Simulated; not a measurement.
## SbPb: convergence with smearing width

The system is SbPb.

```
Pb Sb
1.0
     0.00000    3.16124    3.16124
     3.16124    0.00000    3.16124
     3.16124    3.16124    0.00000
Pb Sb
1 1
Direct
  0.00000 0.00000 0.00000
  0.50000 0.50000 0.50000
```

The cell comes from a database or a generator and needn't be the stable form of this composition.

```yaml
Program: an electronic-structure code
Task: convergence study
Functional: r2SCAN
Potentials_or_basis: built-in PAW
Cutoff: "500 eV (not typed: the program's choice for these potentials)"
k_mesh: 6 × 6 × 6
Occupations: fermi-dirac, width 0.3 eV
Spin: no spin polarisation
```

These are the settings of the first run; the series varies smearing width, with any setting tied to it.

Hardware: 2 threads of Arm Neoverse V1 (shared host).

Question: The values tried are 0.3 eV, 0.2 eV, 0.15 eV, 0.1 eV, 0.05 eV, 0.025 eV, 0.01 eV, 0.005 eV, loosest first. From which on does the energy stay within 1 meV/atom of the tightest run that finished?

Answer: From 0.2 eV on.

| smearing width | energy less the tightest run, at zero smearing (meV/atom) | pressure (GPa) | SCF cycles | CPU time (s) | peak memory (GiB) |
| --- | --- | --- | --- | --- | --- |
| 0.3 eV | -3.70 | 0.68 | 7 | 5.3 | 0.52 |
| 0.2 eV | -0.02 | 0.33 | 7 | 4.7 | 0.52 |
| 0.15 eV | 0.91 | 0.18 | 7 | 4.6 | 0.52 |
| 0.1 eV | 0.88 | 0.04 | 7 | 4.6 | 0.52 |
| 0.05 eV | -0.10 | -0.11 | 6 | 4.4 | 0.52 |
| 0.025 eV | -0.29 | -0.17 | 6 | 4.3 | 0.52 |
| 0.01 eV | -0.08 | -0.17 | 6 | 4.4 | 0.52 |
| 0.005 eV | 0.00 | -0.17 | 6 | 4.4 | 0.52 |

Against the tightest run, the pressure stays within 0.1 GPa from 0.05 eV on. Narrower smearing needs a denser k mesh, so at a fixed mesh the narrowest width isn't the most accurate. The tightest run that finished is the yardstick and may itself not be fully converged.

Caveat, for the tightest run too: the PAW data sets come from PBE, with cores solved anew for the run's functional, which leaves a small shift of forces and pressure. The run has no spin-orbit coupling, so splittings on Pb, Sb are missing.
